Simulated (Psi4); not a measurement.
# TlCl (SMILES [Cl][Tl]): a chain of runs

Wanted: a structure relaxation (r2SCAN-3c/def2-mTZVPP), then the harmonic vibrations of TlCl. 

Program for the calculation: Psi4 1.11.

**What was measured.**

From Huber and Herzberg, Constants of Diatomic Molecules, for the gas: bond length 2.48483 Å.

How close the calculation comes is told below.

**1. Starting point**

TlCl has 2 atoms, charge 0, and is taken as a singlet. As SMILES, `[Cl][Tl]`. The bond length is the measured one. The run starts from this shape.

Bond lengths: Cl1–Tl2 2.485 Å.

**2. A structure relaxation at r2SCAN-3c/def2-mTZVPP (density fitting, core potential) (run 1)**

input.dat

```
memory 1600 mb

molecule m {
  Cl     0.000000     0.000000     0.000000
  Tl     0.000000     0.000000     2.484826
  units angstrom
  symmetry c1
}

set geom_maxiter 60

result, w = optimize('r2scan-3c', return_wfn=True)
print_variables()
```

Run with:

```bash
$ psi4 -n 1 input.dat output.dat
```

output.dat:

```text
Psi4 1.11 release

gradient() will perform analytic gradient computation.

   => Loading Basis Set <=

    Name: DEF2-MTZVPP
    Role: ORBITAL
    Keyword: BASIS

    !!!  WARNING: ECP capability is in beta. Please check occupations closely.  !!!

   => R2SCAN3C: Empirical Dispersion <=

        a1 =       0.420000
        a2 =       5.650000
       alp =      16.000000
        s6 =       1.000000
        s8 =       0.000000
        s9 =       2.000000
        ga =       2.000000
        gc =       1.000000
        wf =       6.000000

         ---------------------------------------------------------
                                   SCF
                              RKS Reference
                        1 Threads,   1525 MiB Core
         ---------------------------------------------------------

  ==> Geometry <==

    Molecular point group: c1
    Full point group: C_inf_v

    Geometry (in Angstrom), charge = 0, multiplicity = 1:

       Center              X                  Y                   Z               Mass
    ------------   -----------------  -----------------  -----------------  -----------------
         CL           0.000000000000     0.000000000000    -2.122692440103    34.968852682000
         TL           0.000000000000     0.000000000000     0.362133559897   204.974427800000

  Running in c1 symmetry.

  Rotational constants: A = ************  B =      0.09140  C =      0.09140 [cm^-1]
  Rotational constants: A = ************  B =   2740.01386  C =   2740.01386 [MHz]
  Nuclear repulsion =   76.027965020162384

  Charge       = 0
  Multiplicity = 1
  Electrons    = 38
  Nalpha       = 19
  Nbeta        = 19

  ==> Algorithm <==

  SCF Algorithm Type is DF.
  DIIS enabled.
  MOM disabled.
  Fractional occupation disabled.
  Guess Type is SAD.
  Energy threshold   = 1.00e-08
  Density threshold  = 1.00e-08
  Integral threshold = 1.00e-12

  ==> Primary Basis <==

  Basis Set: DEF2-MTZVPP
    Blend: DEF2-MTZVPP
    Number of shells: 25
    Number of basis functions: 63
    Number of Cartesian functions: 68
    Spherical Harmonics?: true
    Max angular momentum: 2

  Core potential: DEF2-MTZVPP
    Number of shells: 4
    Number of ECP primitives: 26
    Number of ECP core electrons: 60
    Max angular momentum: 3

  ==> DFT Potential <==

   => LibXC <=

    Version 7.1.2

   => Composite Functional: R2SCAN3C <=

    Deriv               =              1
    GGA                 =           TRUE
    Meta                =           TRUE

    Exchange Hybrid     =          FALSE
    MP2 Hybrid          =          FALSE

   => Exchange Functionals <=

    1.0000   XC_MGGA_X_R2SCAN

   => Correlation Functionals <=

    1.0000   XC_MGGA_C_R2SCAN

   => LibXC Density Thresholds  <==

    XC_MGGA_C_R2SCAN:  1.00E-15
    XC_MGGA_X_R2SCAN:  1.00E-11

   => Molecular Quadrature <=

    Radial Scheme          =       TREUTLER
    Pruning Scheme         =           NONE
    Nuclear Scheme         =       TREUTLER

    Blocking Scheme        =         OCTREE
    BS radius alpha        =              1
    Pruning alpha          =              1
    Radial Points          =             75
    Spherical Points       =            302
    Total Points           =          42675
    Total Blocks           =            418
    Max Points             =            255
    Max Functions          =             61
    Weights Tolerance      =       1.00E-15

   => Loading Basis Set <=

    Name: (DEF2-MTZVPP AUX)
    Role: JKFIT
    Keyword: DF_BASIS_SCF

  ==> Integral Setup <==

  DFHelper Memory: AOs need 0.013 GiB; user supplied 0.962 GiB.
  SCF_SUBTYPE=INCORE selected. In-core MEM_DF algorithm will be used.
  Using in-core AOs.

  ==> MemDFJK: Density-Fitted J/K Matrices <==

    J tasked:                   Yes
    K tasked:                    No
    wK tasked:                   No
    Memory [MiB]:               984
    Algorithm:                 Core
    Schwarz Cutoff:           1E-12
    Mask sparsity (%):       1.5621
    Fitting Condition:        1E-10

   => Auxiliary Basis Set <=

  Basis Set: (DEF2-MTZVPP AUX)
    Blend: DEF2-UNIVERSAL-JKFIT
    Number of shells: 91
    Number of basis functions: 379
    Number of Cartesian functions: 516
    Spherical Harmonics?: true
    Max angular momentum: 6

  Cached 100.0% of DFT collocation blocks in 0.156 [GiB].

  Minimum eigenvalue in the overlap matrix is 1.0227989118E-02.
  Reciprocal condition number of the overlap matrix is 2.7280694851E-03.
    Using symmetric orthogonalization.

  ==> Pre-Iterations <==

  SCF Guess: Superposition of Atomic Densities via on-the-fly atomic UHF (no occupation information).

   -------------------------
    Irrep   Nso     Nmo
   -------------------------
     A         63      63
   -------------------------
    Total      63      63
   -------------------------

  ==> Iterations <==

                           Total Energy        Delta E     RMS |[F,P]|

[... 1 line left out ...]
   @DF-RKS iter   1:  -632.71051076487868   -8.62828e-01   8.73528e-03 DIIS/ADIIS
[... 1 line left out ...]
   @DF-RKS iter   3:  -632.85243519468429   -1.70130e-01   1.15296e-03 DIIS/ADIIS
[... 1 line left out ...]
   @DF-RKS iter   5:  -632.85680000462787   -6.91622e-04   9.99647e-05 DIIS
[... 1 line left out ...]
   @DF-RKS iter   7:  -632.85683051541696   -1.23627e-06   7.27830e-06 DIIS
[... 1 line left out ...]
   @DF-RKS iter   9:  -632.85683064938462   -2.88833e-09   9.17791e-08 DIIS
[... 1 line left out ...]
   @DF-RKS iter  11:  -632.85683064941190   -4.77485e-12   6.41791e-09 DIIS
[... 28 lines left out ...]
    Final Occupation by Irrep:
[... 9 lines left out ...]
    Nuclear Repulsion Energy =             76.0279650201623838
[... 1 line left out ...]
    Two-Electron Energy =                 424.1908846212231765
[... 1 line left out ...]
    Empirical Dispersion Energy =           0.0002216464999959
[... 1 line left out ...]
    Total Energy =                       -632.8568306494119042
[... 15 lines left out ...]
 Dipole Y            :          0.0000000            0.0000000            0.0000000
[... 105 lines left out ...]
    Weights Tolerance      =       1.00E-15
[... 35 lines left out ...]
	Measures of convergence in internal coordinates in au.
[... 6 lines left out ...]
	  Convergence Criteria     1.00e-06 *    3.00e-04 *             o    1.20e-03 *             o~
[... 141 lines left out ...]
    Weights Tolerance      =       1.00E-15
[... 64 lines left out ...]
                           Total Energy        Delta E     RMS |[F,P]|
[... 2 lines left out ...]
   @DF-RKS iter   1:  -632.85704398645714   -8.34941e-03   1.99420e-04 DIIS/ADIIS
[... 1 line left out ...]
   @DF-RKS iter   3:  -632.85718972064603   -4.00049e-04   4.01724e-05 DIIS
[... 1 line left out ...]
   @DF-RKS iter   5:  -632.85719392717715   -3.17394e-07   1.29913e-06 DIIS
[... 1 line left out ...]
   @DF-RKS iter   7:  -632.85719393043939   -7.70797e-11   4.74594e-08 DIIS
[... 1 line left out ...]
  Energy and wave function converged.
[... 33 lines left out ...]
  @DF-RKS Final Energy:  -632.85719393044280
[... 4 lines left out ...]
    One-Electron Energy =               -1086.8646335072476177
[... 1 line left out ...]
    DFT Exchange-Correlation Energy =     -43.2810207354607570
[... 1 line left out ...]
    VV10 Nonlocal Energy =                  0.0000000000000000
[... 15 lines left out ...]
 Dipole X            :         -0.0000000            0.0000000           -0.0000000
[... 1 line left out ...]
 Dipole Z            :         56.7110431          -54.8885257            1.8225173
[... 22 lines left out ...]
  Nuclear repulsion =   74.549613067117008

  ==> Basis Set <==

  Basis Set: DEF2-MTZVPP
    Blend: DEF2-MTZVPP
    Number of shells: 25
    Number of basis functions: 63
    Number of Cartesian functions: 68
    Spherical Harmonics?: true
    Max angular momentum: 2

  Core potential: DEF2-MTZVPP
    Number of shells: 4
    Number of ECP primitives: 26
    Number of ECP core electrons: 60
    Max angular momentum: 3

  ==> DFJKGrad: Density-Fitted SCF Gradients <==

    Gradient:                    1
    J tasked:                  Yes
    K tasked:                   No
    wK tasked:                  No
    Integrals threads:           1
    Memory [MiB]:             1144
    Schwarz Cutoff:          1E-12
    Fitting Condition:       1E-10

   => Auxiliary Basis Set <=

  Basis Set: (DEF2-MTZVPP AUX)
    Blend: DEF2-UNIVERSAL-JKFIT
    Number of shells: 91
    Number of basis functions: 379
    Number of Cartesian functions: 516
    Spherical Harmonics?: true
    Max angular momentum: 6

  ==> DFT Potential <==

   => LibXC <=

    Version 7.1.2

   => Composite Functional: R2SCAN3C <=

    Deriv               =              1
    GGA                 =           TRUE
    Meta                =           TRUE

    Exchange Hybrid     =          FALSE
    MP2 Hybrid          =          FALSE

   => Exchange Functionals <=

    1.0000   XC_MGGA_X_R2SCAN

   => Correlation Functionals <=

    1.0000   XC_MGGA_C_R2SCAN

   => LibXC Density Thresholds  <==

    XC_MGGA_C_R2SCAN:  1.00E-15
    XC_MGGA_X_R2SCAN:  1.00E-11

   => Molecular Quadrature <=

    Radial Scheme          =       TREUTLER
    Pruning Scheme         =           NONE
    Nuclear Scheme         =       TREUTLER

    Blocking Scheme        =         OCTREE
    BS radius alpha        =              1
    Pruning alpha          =              1
    Radial Points          =             75
    Spherical Points       =            302
    Total Points           =          42679
    Total Blocks           =            419
    Max Points             =            256
    Max Functions          =             61
    Weights Tolerance      =       1.00E-15

  -Total Gradient:
     Atom            X                  Y                   Z
    ------   -----------------  -----------------  -----------------
       1        0.000000000005    -0.000000000000     0.000102241372
       2       -0.000000000005     0.000000000000    -0.000059768728

	total time  =          0 seconds =       0.00 minutes

    			-----------------------------------------

    			 OPTKING 3.0: for geometry optimizations

    			        with contributions from

    			-----------------------------------------

	                            ===> Fragment 1 <==

	 Z (Atomic Numbers)          Masses                          Geom
	      17.000000            34.968853          0.00000000  0.00000000 -4.09085337
	      81.000000            204.974428         0.00000000  0.00000000  0.69790388

	 - Coordinate -           - BOHR/RAD -       - ANG/DEG -
	 R(1,2)           =         4.788757           2.534101

	        --- Internal Coordinate Step in ANG or DEG, aJ/ANG or AJ/DEG ---
	-------------------------------------------------------------------------------
	           Coordinate      Previous         Force          Change          New
	           ----------      --------        ------          ------        ------
	               R(1,2)       2.53410        0.00067        0.00045       2.53455
	-------------------------------------------------------------------------------

	                                 ==> Convergence Check <==

	Measures of convergence in internal coordinates in au.

	Criteria marked as inactive (o), active & met (*), and active & unmet ( ).

	----------------------------------------------------------------------------------------------
	   Step    Total Energy     Delta E     Max Force     RMS Force      Max Disp      RMS Disp
	----------------------------------------------------------------------------------------------
	  Convergence Criteria     1.00e-06 *    3.00e-04 *             o    1.20e-03 *             o
	----------------------------------------------------------------------------------------------
	     2    -632.85719393   -3.63e-04      8.10e-05 *    8.10e-05 o    8.48e-04 *    8.48e-04 o  ~
	----------------------------------------------------------------------------------------------

Next Geometry in Ang
	Fragment 1 (Ang)

	   Cl   0.0000000000   0.0000000000  -2.1650107037
	   Tl   0.0000000000   0.0000000000   0.3695391586

    Final optimized geometry and variables:
    Molecular point group: c1
    Full point group: C_inf_v

    Geometry (in Angstrom), charge = 0, multiplicity = 1:

    CL           0.000000000000     0.000000000000    -2.164786374403
    TL           0.000000000000     0.000000000000     0.369314829303

  Variable Map:
  ----------------------------------------------------------------------------
  "CURRENT ENERGY"                        =>    -632.857193930443
  "CURRENT REFERENCE ENERGY"              =>    -632.857193930443
  "DD SOLVATION ENERGY"                   =>       0.000000000000
  "DFT FUNCTIONAL TOTAL ENERGY"           =>    -632.857356336009
  "DFT TOTAL ENERGY"                      =>    -632.857193930443
  "DFT VV10 ENERGY"                       =>       0.000000000000
  "DFT XC ENERGY"                         =>     -43.281020735461
  "DISPERSION CORRECTION ENERGY"          =>      -0.000327259234
  "GRID ELECTRONS ALPHA"                  =>      19.000002510422
  "GRID ELECTRONS BETA"                   =>      19.000002510422
  "GRID ELECTRONS TOTAL"                  =>      38.000005020844
  "NUCLEAR REPULSION ENERGY"              =>      74.549613067117
  "ONE-ELECTRON ENERGY"                   =>   -1086.864633507248
  "OPTIMIZATION ITERATIONS"               =>       2.000000000000
  "PCM POLARIZATION ENERGY"               =>       0.000000000000
  "PE ENERGY"                             =>       0.000000000000
  "R2SCAN3C DISPERSION CORRECTION ENERGY" =>      -0.000327259234
  "SCF ITERATION ENERGY"                  =>    -632.857193930443
  "SCF ITERATIONS"                        =>       8.000000000000
  "SCF TOTAL ENERGY"                      =>    -632.857193930443
  "TWO-ELECTRON ENERGY"                   =>     422.738684839583
  "XC GRID RADIAL POINTS"                 =>      75.000000000000
  "XC GRID SPHERICAL POINTS"              =>     302.000000000000
  "XC GRID TOTAL POINTS"                  =>   42679.000000000000

  Array Variable Map:
  ----------------------------------------------------------------------------
  "-D GRADIENT"                           =>       0.000000000000 ... -0.000616060292 2 by 3
  "CURRENT DIPOLE"                        =>      -0.000000000036 ... 1.822517323724 1 by 3
  "CURRENT GRADIENT"                      =>       0.000000000005 ... -0.000059768728 2 by 3
  "DFT TOTAL GRADIENT"                    =>       0.000000000005 ... -0.000059768728 2 by 3
  "DISPERSION CORRECTION GRADIENT"        =>       0.000000000000 ... 0.000006332161 2 by 3
  "R2SCAN3C DISPERSION CORRECTION GRADIENT" =>       0.000000000000 ... 0.000006332161 2 by 3
  "SCF DIPOLE"                            =>      -0.000000000036 ... 1.822517323724 1 by 3
  "SCF TOTAL ENERGIES"                    =>    -632.848694573099 ... -632.857193930443 1 by 9
  "SCF TOTAL GRADIENT"                    =>       0.000000000005 ... -0.000059768728 2 by 3

    Psi4 run time: 0:00:06.47
```

Standard output:

```text
Optimizer: Optimization complete!
```

Run time: 7.5 s. Hardware: 1 thread of Intel Xeon 6975P-C (Granite Rapids), shared host; peak memory 0.41 GiB.

After the run. Bond lengths: Cl1–Tl2 2.534 Å.

(Part 1 of 2 ends here.)
